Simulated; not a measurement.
# TaNO: the cost of one run

Computed with an electronic-structure code (DFT, PBE, plane-wave PAW, default files, scalar-relativistic, frozen cores, as far as a step names no other, unless a step's input says otherwise).

## (1) The system as given

Symmetry: P2_1/c, No. 14, monoclinic system. Conventional cell: a = 4.990 Å, b = 5.050 Å, c = 5.200 Å, α = 90.00°, β = 99.80°, γ = 90.00°. Ta (site symmetry 1) has 3 O at 2.02 to 2.16 Å and 4 N at 2.06 to 2.16 Å as nearest neighbours. N (site symmetry 1) is surrounded by 4 Ta at 2.06 to 2.16 Å. O (site symmetry 1) has 3 Ta at 2.02 to 2.16 Å as nearest neighbours.

As a file:

```
Ta N O
1.0
     4.99000    0.00000    0.00000
     0.00000    5.05000    0.00000
    -0.88509    0.00000    5.12412
Ta N O
4 4 4
Direct
  0.29400 0.04600 0.21500
  0.70600 0.54600 0.28500
  0.70600 0.95400 0.78500
  0.29400 0.45400 0.71500
  0.44200 0.74400 0.48100
  0.55800 0.24400 0.01900
  0.55800 0.25600 0.51900
  0.44200 0.75600 0.98100
  0.06300 0.32800 0.34600
  0.93700 0.82800 0.15400
  0.93700 0.67200 0.65400
  0.06300 0.17200 0.84600
```

The earlier run gave: gap on the mesh 1.96 eV, largest force 1.620 eV/Å, pressure 2.7 GPa.

The printed gradients, by site:

```tsv
site	atoms	first shell	V_zz (10²¹ V/m²)	η	C_Q (MHz)
Ta	1, 2, 3, 4	3 O at 2.02–2.16 Å, 4 N at 2.06–2.16 Å	-13.13	0.29	-1006 (¹⁸¹Ta)
N	5, 6, 7, 8	4 Ta at 2.06–2.16 Å	1.07	0.29	0.530 (¹⁴N)
O	9, 10, 11, 12	3 Ta at 2.02–2.16 Å	-3.16	0.69	1.95 (¹⁷O)
```

Conventions: |V_zz| ≥ |V_yy| ≥ |V_xx|, η = (V_xx − V_yy)/V_zz, C_Q = eQV_zz/h. Q values from Pyykkö, Mol. Phys. 116, 1328 (2018).

## (2) Ions relaxed at fixed cell

input.yaml

```yaml
crystal:
  lattice:
    - [4.99, 0.0, 0.0]
    - [0.0, 5.05, 0.0]
    - [-0.88509, 0.0, 5.12412]
  atoms:
    - { symbol: Ta, position: [0.294, 0.046, 0.215] }
    - { symbol: Ta, position: [0.706, 0.546, 0.285] }
    - { symbol: Ta, position: [0.706, 0.954, 0.785] }
    - { symbol: Ta, position: [0.294, 0.454, 0.715] }
    - { symbol: "N", position: [0.442, 0.744, 0.481] }
    - { symbol: "N", position: [0.558, 0.244, 0.019] }
    - { symbol: "N", position: [0.558, 0.256, 0.519] }
    - { symbol: "N", position: [0.442, 0.756, 0.981] }
    - { symbol: O, position: [0.063, 0.328, 0.346] }
    - { symbol: O, position: [0.937, 0.828, 0.154] }
    - { symbol: O, position: [0.937, 0.672, 0.654] }
    - { symbol: O, position: [0.063, 0.172, 0.846] }
kpoints:
  mp_grid: { grid: [6, 6, 6] }
scf:
  occupations: { method: fermi_dirac, width: 0.02 }
hamiltonian:
  xc: pbe
  pseudopotentials: { kind: paw, frozen_core: stored }
output:
  forces: true
  stress: true
  populations: true
  efg: { quadrupole_moments_barn: { Ta: 3.17, "N": 0.02044, O: -0.02558 } }
relax:
  f_tol: 0.02
  max_steps: 60
```

Run with:

```sh
dft run input.yaml --threads 4 --pin off --max-ram 8192MiB --backend cpu --events-out ev --progress --plain --runs-dir out
```

Q: Estimate wall time and peak memory on 4 threads of Intel Xeon 6975P-C (Granite Rapids), shared host.

About 25 s, with a peak of 0.92 GiB.
